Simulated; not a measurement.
# Si3N2H8: one molecule under many settings

How do the results and run time of Si3N2H8 respond when the settings are drawn wide?

Computed with an electronic-structure code, Gaussian basis. Level: the settings change from run to run.

## Step 1: The geometry

An earlier PBE0-D4 in a triple-zeta def2 set relaxation fixed the geometry.

SMILES `N[Si]N([SiH3])[SiH3]`, 13 atoms, charge 0, spin multiplicity 1.

Atoms are counted from 1 here; the program's logs count them from 0.

Bond lengths: N1–Si2 1.713 Å, N1–H6 1.008 Å, N1–H7 1.010 Å, Si2–N3 1.755 Å, N3–Si4 1.744 Å, N3–Si5 1.740 Å, Si4–H8 1.488 Å, Si4–H9 1.485 Å, Si4–H10 1.487 Å, Si5–H11 1.489 Å, Si5–H12 1.486 Å, Si5–H13 1.487 Å. Angles: Si2–N1–H6 118.5°, Si2–N1–H7 130.0°, H6–N1–H7 111.4°, N1–Si2–N3 102.0°, Si2–N3–Si4 117.3°, Si2–N3–Si5 125.7°, Si4–N3–Si5 117.0°, N3–Si4–H8 110.6°, N3–Si4–H9 108.1°, N3–Si4–H10 110.9°, H8–Si4–H9 109.7°, H8–Si4–H10 107.9°, H9–Si4–H10 109.6°, N3–Si5–H11 111.1°, N3–Si5–H12 111.5°, N3–Si5–H13 108.8°, H11–Si5–H12 107.8°, H11–Si5–H13 108.6° and more.

Coordinates:

```
N    -1.3226    1.6471   -1.3038
Si   -0.7481    1.6449    0.3102
N     0.1003    0.1114    0.3924
Si    0.9522   -0.2526    1.8703
Si    0.1089   -1.1118   -0.8455
H    -1.8817    2.4264   -1.6142
H    -1.1419    0.9998   -2.0575
H     0.4667   -1.5328    2.4520
H     0.7103    0.8562    2.8274
H     2.4121   -0.3878    1.6226
H     0.5101   -0.5395   -2.1599
H    -1.2329   -1.7296   -1.0093
H     1.0871   -2.1664   -0.4700
```

## Step 2: CCSD(T)/def2-mTZVP

This run has density fitting with cc-pVTZ-jkfit, high accuracy, the search for lower states set to full.

Input file in.yaml:

```yaml
crystal:
  periodic: [false, false, false]
  atoms:
    - {symbol: N, position_ang: [-1.322586, 1.647059, -1.303816]}
    - {symbol: Si, position_ang: [-0.748149, 1.644910, 0.310217]}
    - {symbol: N, position_ang: [0.100347, 0.111391, 0.392409]}
    - {symbol: Si, position_ang: [0.952175, -0.252608, 1.870336]}
    - {symbol: Si, position_ang: [0.108899, -1.111780, -0.845473]}
    - {symbol: H, position_ang: [-1.881737, 2.426367, -1.614209]}
    - {symbol: H, position_ang: [-1.141856, 0.999818, -2.057516]}
    - {symbol: H, position_ang: [0.466691, -1.532789, 2.452017]}
    - {symbol: H, position_ang: [0.710285, 0.856194, 2.827410]}
    - {symbol: H, position_ang: [2.412127, -0.387792, 1.622589]}
    - {symbol: H, position_ang: [0.510145, -0.539521, -2.159941]}
    - {symbol: H, position_ang: [-1.232904, -1.729626, -1.009338]}
    - {symbol: H, position_ang: [1.087064, -2.166424, -0.469984]}
basis:
  gaussian: {orbitals: def2-mTZVP, fitting: {mean_field: cc-pVTZ-jkfit}}
hamiltonian: {xc: {name: HF}}
correlation: {method: ccsd_t}
accuracy: high
scf: {lower_state_search: full}
```

Command:

```console
dft run in.yaml --threads 4 --pin off --events-out ev --progress --plain --max-ram 10444MiB
```

The log of the run:

```text
Functional definition: HF
  name "HF"
  cite "Fock, Z. Phys. 61, 126 (1930) doi:10.1007/BF01340294"
  parent pbe
  exchange = exact_x
  correlation = 0
761 factors; integrals over basis functions are off by at most 1.9e-1 eV
mean field evaluation 1: about -26673.9770 eV, gradient 4.9e1 eV
mean field evaluation 2: about -26677.6681 eV, gradient 3.1e1 eV
mean field evaluation 4: about -26679.6918 eV, gradient 1.4e0 eV
mean field evaluation 8: about -26679.6976 eV, gradient 2.1e-8 eV
mean field -26679.69762931 eV, -980.4608037287 hartree, gradient 2.1e-8 eV, S^2 0.000000; 0 other end points of the search recorded, 0 dependent functions left out
17 core orbitals not correlated: weight in the atoms' cores, before any rotation towards them, 1.000 or more for the frozen orbitals, at most 0.000 for the correlated occupied ones
reference -26679.69762931 eV, -980.4608037287 hartree; 15, 15 occupied and 96, 96 virtual orbitals, 761 factors
second order -15.99532598 eV of doubles, -0.00000000 eV of singles
cycle   1  -16.75617998 eV  change   -7.6e-1 eV  update   1.1e-1
cycle   2  -17.39890631 eV  change   -6.4e-1 eV  update   3.8e-2
cycle   3  -17.52207166 eV  change   -1.2e-1 eV  update   1.8e-2
cycle   4  -17.50969108 eV  change    1.2e-2 eV  update   4.3e-3
cycle   5  -17.51002556 eV  change   -3.3e-4 eV  update   1.9e-3
cycle   6  -17.50974201 eV  change    2.8e-4 eV  update   6.1e-4
cycle   7  -17.50946586 eV  change    2.8e-4 eV  update   2.0e-4
cycle   8  -17.50951651 eV  change   -5.1e-5 eV  update   7.5e-5
cycle   9  -17.50953423 eV  change   -1.8e-5 eV  update   2.1e-5
cycle  10  -17.50952509 eV  change    9.1e-6 eV  update   8.9e-6
cycle  11  -17.50953024 eV  change   -5.2e-6 eV  update   4.0e-6
cycle  12  -17.50953163 eV  change   -1.4e-6 eV  update   1.4e-6
cycle  13  -17.50953289 eV  change   -1.3e-6 eV  update   7.0e-7
cycle  14  -17.50953369 eV  change   -8.0e-7 eV  update   2.3e-7
cycle  15  -17.50953371 eV  change   -1.3e-8 eV  update   1.1e-7
cycle  16  -17.50953370 eV  change    7.0e-9 eV  update   5.1e-8
cycle  17  -17.50953368 eV  change    1.9e-8 eV  update   3.3e-8
cycle  18  -17.50953358 eV  change    1.0e-7 eV  update   1.4e-7
cycle  19  -17.50953352 eV  change    5.9e-8 eV  update   3.9e-8
cycle  20  -17.50953350 eV  change    1.6e-8 eV  update   1.2e-8
cycle  21  -17.50953349 eV  change    7.6e-9 eV  update   4.6e-9
cycle  22  -17.50953349 eV  change   5.6e-10 eV  update   1.6e-9
perturbative correction -0.61253263 eV, -0.0225101591 hartree
Total energy: -26697.81969544 eV, -981.1267773753 hartree
```

Run time: 17 s. Hardware: 4 threads of Arm Neoverse V1, shared host; peak memory 0.86 GiB.

T1 0.015.

## Step 3: wB97X/6-31G

This run has density fitting with def2-universal-jkfit, a grid of angular degree 11.

in.yaml: that of step 2 with these lines changed.

```diff
@@ -17,6 +17,4 @@
 basis:
-  gaussian: {orbitals: def2-mTZVP, fitting: {mean_field: cc-pVTZ-jkfit}}
-hamiltonian: {xc: {name: HF}}
-correlation: {method: ccsd_t}
-accuracy: high
-scf: {lower_state_search: full}
+  gaussian: {orbitals: 6-31G, fitting: {mean_field: def2-universal-jkfit}, final_grid: {core_spheres: 5, valence_spheres: 4, degree: 11}}
+hamiltonian: {xc: {name: wB97X}}
+output: {forces: true}
```

The command is unchanged.

The log of the run:

```text
Functional definition: wB97X
  name "wB97X"
  cite "Chai & Head-Gordon, J. Chem. Phys. 128, 084106 (2008) doi:10.1063/1.2834918"
  cite "Becke, J. Chem. Phys. 107, 8554 (1997) doi:10.1063/1.475007"
  parameter omega = 0.3/bohr
  parameter cx = 0.157706
  parameter cx1 = 0.726479
  parameter cx2 = 1.04760
  parameter cx3 = -5.70635
  parameter cx4 = 13.2794
  parameter css1 = -4.33879
  parameter css2 = 18.2308
  parameter css3 = -31.7430
  parameter css4 = 17.2901
  parameter cos1 = 2.37031
  parameter cos2 = -11.3995
  parameter cos3 = 6.58405
  parameter cos4 = -3.78132
  # The coefficients of nought are those of the uniform gas.
  exchange = spin_sum(e_x_unif_sr(omega)*poly(b97_u_x, 1 - cx, cx1, cx2, cx3, cx4)) + cx*exact_x_sr(omega)
      + exact_x_lr(omega)
  correlation = spin_sum(e_c_pw_same_spin*poly(b97_u_same, 1, css1, css2, css3, css4))
      + integral(e_c_pw_opposite_spin*poly(b97_u_opposite, 1, cos1, cos2, cos3, cos4))
682 factors; integrals over basis functions are off by at most 7.3e-2 eV
682 factors; integrals over basis functions are off by at most 3.2e-7 eV
mean field evaluation 1: about -26730.5086 eV, gradient 6.0e1 eV
mean field evaluation 2: about -26729.1626 eV, gradient 6.4e1 eV
mean field evaluation 4: about -26737.9051 eV, gradient 3.3e0 eV
mean field evaluation 8: about -26737.9730 eV, gradient 8.1e-2 eV
mean field -26737.97303102 eV, -982.6023852410 hartree, gradient 6.0e-5 eV, S^2 0.000000; 0 other end points of the search recorded, 0 dependent functions left out
the calculation of the forces begins
reference -26737.97300803 eV, -982.6023843959 hartree; 32, 32 occupied and 41, 41 virtual orbitals, 682 factors
Total energy: -26737.97300803 eV, -982.6023843959 hartree
Atom 0 at    -1.322586     1.647059    -1.303816 Å, force    -0.429458    -0.017350    -1.360822 eV/Å
Atom 1 at    -0.748149     1.644910     0.310217 Å, force    -0.047472     0.993644     1.245800 eV/Å
Atom 2 at     0.100347     0.111391     0.392409 Å, force    -0.212903     0.261364    -0.128765 eV/Å
Atom 3 at     0.952175    -0.252608     1.870336 Å, force     0.538288    -0.155370     1.039268 eV/Å
Atom 4 at     0.108899    -1.111780    -0.845473 Å, force     0.024702    -0.706295    -0.846840 eV/Å
Atom 5 at    -1.881737     2.426367    -1.614209 Å, force    -0.057510     0.096082     0.007993 eV/Å
Atom 6 at    -1.141856     0.999818    -2.057516 Å, force    -0.017501    -0.064462    -0.004743 eV/Å
Atom 7 at     0.466691    -1.532789     2.452017 Å, force    -0.062530    -0.258684     0.139294 eV/Å
Atom 8 at     0.710285     0.856194     2.827410 Å, force    -0.015486     0.143582     0.175893 eV/Å
Atom 9 at     2.412127    -0.387792     1.622589 Å, force     0.300403    -0.031556    -0.001400 eV/Å
Atom 10 at     0.510145    -0.539521    -2.159941 Å, force     0.051412     0.054878    -0.270792 eV/Å
Atom 11 at    -1.232904    -1.729626    -1.009338 Å, force    -0.224635    -0.130579    -0.049182 eV/Å
Atom 12 at     1.087064    -2.166424    -0.469984 Å, force     0.152689    -0.185254     0.054296 eV/Å
Dipole moment:    -0.056291    -0.130701    -0.375763 e Å
```

It took 0.85 s on 4 threads of Arm Neoverse V1, shared host.

Largest force 1.594 eV/Å, dipole 1.93 D.

## Step 4: BLYP/STO-3G

Options: atoms shaken by 0.15 Å.

Input file in.yaml:

```yaml
crystal:
  periodic: [false, false, false]
  atoms:
    - {symbol: N, position_ang: [-1.276595, 1.623532, -1.409177]}
    - {symbol: Si, position_ang: [-0.716409, 1.758358, 0.275800]}
    - {symbol: N, position_ang: [0.048544, -0.158952, 0.467941]}
    - {symbol: Si, position_ang: [0.915327, -0.170174, 1.967237]}
    - {symbol: Si, position_ang: [0.143490, -1.246057, -0.882282]}
    - {symbol: H, position_ang: [-1.824316, 2.510318, -1.457911]}
    - {symbol: H, position_ang: [-1.034382, 0.858106, -2.608777]}
    - {symbol: H, position_ang: [0.556888, -1.351460, 2.424946]}
    - {symbol: H, position_ang: [0.656787, 0.921597, 2.556537]}
    - {symbol: H, position_ang: [2.521536, -0.735036, 1.869263]}
    - {symbol: H, position_ang: [0.594089, -0.611613, -2.253676]}
    - {symbol: H, position_ang: [-1.227752, -1.634592, -0.987805]}
    - {symbol: H, position_ang: [1.308047, -2.142031, -0.557380]}
basis:
  gaussian: {orbitals: STO-3G}
hamiltonian: {xc: {name: BLYP}}
```

The command is unchanged.

The log of the run:

```text
Functional definition: BLYP
  name "BLYP"
  cite "Becke, Phys. Rev. A 38, 3098 (1988) doi:10.1103/PhysRevA.38.3098"
  cite "Lee, Yang & Parr, Phys. Rev. B 37, 785 (1988) doi:10.1103/PhysRevB.37.785"
  parameter beta = 0.0042
  parameter a = 0.04918
  parameter b = 0.132
  parameter c = 0.2533
  parameter d = 0.349
  exchange = b88_x(beta = beta)
  correlation = lyp_c(a = a, b = b, c = c, d = d)
540 factors; integrals over basis functions are off by at most 3.9e-5 eV
mean field evaluation 1: about -26412.7734 eV, gradient 4.9e1 eV
mean field evaluation 2: about -26353.6873 eV, gradient 1.3e2 eV
mean field evaluation 4: about -26420.2484 eV, gradient 1.5e1 eV
mean field evaluation 8: about -26420.8904 eV, gradient 4.1e-1 eV
mean field evaluation 16: about -26420.8912 eV, gradient 3.8e-5 eV
mean field -26420.89115069 eV, -970.9498410647 hartree, gradient 3.9e-5 eV, S^2 0.000000; 0 other end points of the search recorded, 0 dependent functions left out
reference -26420.89144627 eV, -970.9498519269 hartree; 32, 32 occupied and 13, 13 virtual orbitals, 540 factors
Total energy: -26420.89144627 eV, -970.9498519269 hartree
```

Run time: 0.6 s. Hardware: 4 threads of Arm Neoverse V1, shared host.

## Step 5: revPBE0/def2-mTZVPP

This run has charge -1, multiplicity 2, D4 dispersion, relativity set to scalar, the search for lower states set to light.

Input file in.yaml:

```yaml
crystal:
  periodic: [false, false, false]
  atoms:
    - {symbol: N, position_ang: [-1.322586, 1.647059, -1.303816]}
    - {symbol: Si, position_ang: [-0.748149, 1.644910, 0.310217]}
    - {symbol: N, position_ang: [0.100347, 0.111391, 0.392409]}
    - {symbol: Si, position_ang: [0.952175, -0.252608, 1.870336]}
    - {symbol: Si, position_ang: [0.108899, -1.111780, -0.845473]}
    - {symbol: H, position_ang: [-1.881737, 2.426367, -1.614209]}
    - {symbol: H, position_ang: [-1.141856, 0.999818, -2.057516]}
    - {symbol: H, position_ang: [0.466691, -1.532789, 2.452017]}
    - {symbol: H, position_ang: [0.710285, 0.856194, 2.827410]}
    - {symbol: H, position_ang: [2.412127, -0.387792, 1.622589]}
    - {symbol: H, position_ang: [0.510145, -0.539521, -2.159941]}
    - {symbol: H, position_ang: [-1.232904, -1.729626, -1.009338]}
    - {symbol: H, position_ang: [1.087064, -2.166424, -0.469984]}
basis:
  gaussian: {orbitals: def2-mTZVPP}
total_charge: -1
magnetization: {spin_polarized: true, initial_magnetization: 1}
hamiltonian: {xc: {name: revPBE0}, dispersion: d4, pseudopotentials: {relativity: scalar}}
scf: {lower_state_search: light}
output: {forces: true}
```

The command is unchanged.

The log of the run:

```text
Functional definition: revPBE0
  name "revPBE0"
  cite "Zhang & Yang, Phys. Rev. Lett. 80, 890 (1998) doi:10.1103/PhysRevLett.80.890"
  cite "Adamo & Barone, J. Chem. Phys. 110, 6158 (1999) doi:10.1063/1.478522"
  cite "Perdew, Burke & Ernzerhof, Phys. Rev. Lett. 77, 3865 (1996) doi:10.1103/PhysRevLett.77.3865"
  parameter a = 0.25
  parameter kappa = 1.245
  parameter beta = 0.06672455060314922
  exchange = (1 - a)*pbe_x(kappa = kappa, mu = beta*pi^2/3) + a*exact_x
  correlation = pbe_c(beta = beta)
1566 factors; integrals over basis functions are off by at most 1.6e-3 eV
mean field evaluation 1: about -26779.5239 eV, gradient 4.0e1 eV
mean field evaluation 2: about -26765.3696 eV, gradient 6.5e1 eV
mean field evaluation 4: about -26785.4469 eV, gradient 3.0e0 eV
mean field evaluation 8: about -26785.4937 eV, gradient 9.8e-2 eV
mean field evaluation 16: about -26785.4952 eV, gradient 2.8e-3 eV
mean field evaluation 32: about -26785.3934 eV, gradient 1.3e0 eV
mean field -26785.49524046 eV, -984.3487942261 hartree, gradient 7.7e-6 eV, S^2 0.758890; 3 other end points of the search recorded, 0 dependent functions left out
the calculation of the forces begins
reference -26785.49528838 eV, -984.3487959872 hartree; 33, 32 occupied and 136, 137 virtual orbitals, 1566 factors
Total energy: -26786.53799791 eV, -984.3871148556 hartree
Relativity: scalar
Atom 0 at    -1.322586     1.647059    -1.303816 Å, force    -0.641393    -0.287063    -2.083529 eV/Å
Atom 1 at    -0.748149     1.644910     0.310217 Å, force    -0.248939     2.103497     2.376315 eV/Å
Atom 2 at     0.100347     0.111391     0.392409 Å, force     1.294210    -2.553497    -0.240041 eV/Å
Atom 3 at     0.952175    -0.252608     1.870336 Å, force    -0.731925     0.644611    -0.999638 eV/Å
Atom 4 at     0.108899    -1.111780    -0.845473 Å, force    -0.095440     1.023399     1.034671 eV/Å
Atom 5 at    -1.881737     2.426367    -1.614209 Å, force     0.033544    -0.139668     0.034106 eV/Å
Atom 6 at    -1.141856     0.999818    -2.057516 Å, force     0.044752     0.153237    -0.022172 eV/Å
Atom 7 at     0.466691    -1.532789     2.452017 Å, force     0.085864    -0.161407     0.140034 eV/Å
Atom 8 at     0.710285     0.856194     2.827410 Å, force     0.087555    -0.073861     0.143265 eV/Å
Atom 9 at     2.412127    -0.387792     1.622589 Å, force     0.174322    -0.103109     0.121798 eV/Å
Atom 10 at     0.510145    -0.539521    -2.159941 Å, force     0.019200    -0.146026    -0.190676 eV/Å
Atom 11 at    -1.232904    -1.729626    -1.009338 Å, force    -0.092195    -0.239676    -0.212927 eV/Å
Atom 12 at     1.087064    -2.166424    -0.469984 Å, force     0.070445    -0.220439    -0.101206 eV/Å
Dipole moment:     0.347901    -0.952127    -0.466959 e Å
```

Wall time 11 s (4 threads of Arm Neoverse V1, shared host); peak memory 0.67 GiB.

Largest force 3.183 eV/Å, ⟨S²⟩ 0.759.

## Step 6: SPW92/6-31++G**

Set apart from the defaults: multiplicity 3, restricted open-shell orbitals, relativity set to scalar.

in.yaml: that of step 5 with these lines changed.

```diff
@@ -17,7 +17,4 @@
 basis:
-  gaussian: {orbitals: def2-mTZVPP}
-total_charge: -1
-magnetization: {spin_polarized: true, initial_magnetization: 1}
-hamiltonian: {xc: {name: revPBE0}, dispersion: d4, pseudopotentials: {relativity: scalar}}
-scf: {lower_state_search: light}
-output: {forces: true}
+  gaussian: {orbitals: "6-31++G**"}
+magnetization: {spin_polarized: false, initial_magnetization: 2}
+hamiltonian: {xc: {name: SPW92}, pseudopotentials: {relativity: scalar}}
```

Launched as before.

The log of the run:

```text
Functional definition: SPW92
  name "SPW92"
  cite "Dirac, Proc. Camb. Phil. Soc. 26, 376 (1930) doi:10.1017/S0305004100016108"
  cite "Slater, Phys. Rev. 81, 385 (1951) doi:10.1103/PhysRev.81.385"
  cite "Perdew & Wang, Phys. Rev. B 45, 13244 (1992) doi:10.1103/PhysRevB.45.13244"
  exchange = slater_x
  correlation = pw_c
1595 factors; their error is unknown
mean field evaluation 1: about -26643.1755 eV, gradient 1.0e2 eV
mean field evaluation 2: about -26499.3787 eV, gradient 2.2e2 eV
mean field evaluation 4: about -26658.5480 eV, gradient 4.1e1 eV
mean field evaluation 8: about -26665.6403 eV, gradient 1.7e0 eV
mean field evaluation 16: about -26665.6282 eV, gradient 5.7e-2 eV
mean field evaluation 32: about -26663.2691 eV, gradient 1.2e1 eV
mean field evaluation 64: about -26624.3836 eV, gradient 8.9e1 eV
mean field -26665.62829510 eV, -979.9437652328 hartree, gradient 4.4e-5 eV, S^2 2.000000; 5 other end points of the search recorded, 0 dependent functions left out
reference -26665.62838595 eV, -979.9437685716 hartree; 33, 31 occupied and 122, 124 virtual orbitals, 1595 factors
Total energy: -26665.62838595 eV, -979.9437685716 hartree
Relativity: scalar
```

Wall time 4.4 s (4 threads of Arm Neoverse V1, shared host); peak memory 0.32 GiB.

## Step 7: r2SCAN0/def2-mTZVPP

This run has charge +1, multiplicity 2, atoms shaken by 0.03 Å, a grid of angular degree 47, finite nuclei, D3(BJ) with three-body dispersion.

Input file in.yaml:

```yaml
crystal:
  periodic: [false, false, false]
  atoms:
    - {symbol: N, position_ang: [-1.329418, 1.633924, -1.317498]}
    - {symbol: Si, position_ang: [-0.740469, 1.624983, 0.308833]}
    - {symbol: N, position_ang: [0.121325, 0.096107, 0.357645]}
    - {symbol: Si, position_ang: [0.965910, -0.257522, 1.884714]}
    - {symbol: Si, position_ang: [0.106427, -1.180665, -0.822827]}
    - {symbol: H, position_ang: [-1.869518, 2.416554, -1.644269]}
    - {symbol: H, position_ang: [-1.114549, 1.033423, -2.078766]}
    - {symbol: H, position_ang: [0.485198, -1.499115, 2.431929]}
    - {symbol: H, position_ang: [0.710107, 0.828069, 2.797712]}
    - {symbol: H, position_ang: [2.407802, -0.367162, 1.587513]}
    - {symbol: H, position_ang: [0.509453, -0.534118, -2.199620]}
    - {symbol: H, position_ang: [-1.213513, -1.710362, -1.045527]}
    - {symbol: H, position_ang: [1.097674, -2.194757, -0.445153]}
basis:
  gaussian: {orbitals: def2-mTZVPP, final_grid: {core_spheres: 20, valence_spheres: 16, degree: 47}, nuclear_model: gaussian}
total_charge: 1
magnetization: {spin_polarized: true, initial_magnetization: 1}
hamiltonian: {xc: {name: r2SCAN0}, dispersion: d3bjatm}
output: {forces: true}
```

The command is unchanged.

The log of the run:

```text
Functional definition: r2SCAN0
  name "r2SCAN0"
  cite "Bursch, Neugebauer, Ehlert & Grimme, J. Chem. Phys. 156, 134105 (2022) doi:10.1063/5.0086040"
  cite "Furness, Kaplan, Ning, Perdew & Sun, J. Phys. Chem. Lett. 11, 8208 (2020) doi:10.1021/acs.jpclett.0c02405"
  cite "Furness, Kaplan, Ning, Perdew & Sun, J. Phys. Chem. Lett. 11, 9248 (2020) doi:10.1021/acs.jpclett.0c03077"
  parent r2scan
  parameter a = 0.25
  parameter k0 = 0.174
  parameter k1 = 0.065
  parameter a1 = 4.9479
  exchange = (1 - a)*r2scan_x(k0 = k0, k1 = k1, a1 = a1) + a*exact_x
  correlation = r2scan_c
1563 factors; integrals over basis functions are off by at most 1.6e-3 eV
mean field evaluation 1: about -26713.7099 eV, gradient 7.0e1 eV
mean field evaluation 2: about -26652.6448 eV, gradient 1.2e2 eV
mean field evaluation 4: about -26732.3743 eV, gradient 1.4e1 eV
mean field evaluation 8: about -26733.2155 eV, gradient 2.6e-1 eV
mean field evaluation 16: about -26733.2174 eV, gradient 3.6e-3 eV
mean field -26733.21741451 eV, -982.4276195576 hartree, gradient 5.6e-5 eV, S^2 0.758003; 2 other end points of the search recorded, 0 dependent functions left out
the calculation of the forces begins
reference -26733.21742837 eV, -982.4276200671 hartree; 32, 31 occupied and 137, 138 virtual orbitals, 1563 factors
Total energy: -26733.35104582 eV, -982.4325304177 hartree
Atom 0 at    -1.329418     1.633924    -1.317498 Å, force    -0.420513     2.018649     2.556386 eV/Å
Atom 1 at    -0.740469     1.624983     0.308833 Å, force     0.775698    -3.721301    -3.567336 eV/Å
Atom 2 at     0.121325     0.096107     0.357645 Å, force    -0.906005     2.767822     1.953304 eV/Å
Atom 3 at     0.965910    -0.257522     1.884714 Å, force     1.003483    -0.362855    -0.313681 eV/Å
Atom 4 at     0.106427    -1.180665    -0.822827 Å, force     0.662652     0.444915    -2.584149 eV/Å
Atom 5 at    -1.869518     2.416554    -1.644269 Å, force    -0.178214     0.120057    -0.053660 eV/Å
Atom 6 at    -1.114549     1.033423    -2.078766 Å, force     0.641619    -0.736937    -0.257238 eV/Å
Atom 7 at     0.485198    -1.499115     2.431929 Å, force    -0.347910    -0.552723     0.189016 eV/Å
Atom 8 at     0.710107     0.828069     2.797712 Å, force    -0.261222     0.707885     0.315232 eV/Å
Atom 9 at     2.407802    -0.367162     1.587513 Å, force    -0.089730     0.060123    -0.012868 eV/Å
Atom 10 at     0.509453    -0.534118    -2.199620 Å, force    -0.252274    -0.521918     1.275682 eV/Å
Atom 11 at    -1.213513    -1.710362    -1.045527 Å, force    -0.654935    -0.277681     0.211403 eV/Å
Atom 12 at     1.097674    -2.194757    -0.445153 Å, force     0.027352     0.053964     0.287909 eV/Å
Dipole moment:    -0.503463     0.824588    -0.106625 e Å
```

Wall time 16 s (4 threads of Arm Neoverse V1, shared host); peak memory 0.72 GiB.

Largest force 5.213 eV/Å, ⟨S²⟩ 0.758.

(Part 1 of 2 ends here.)
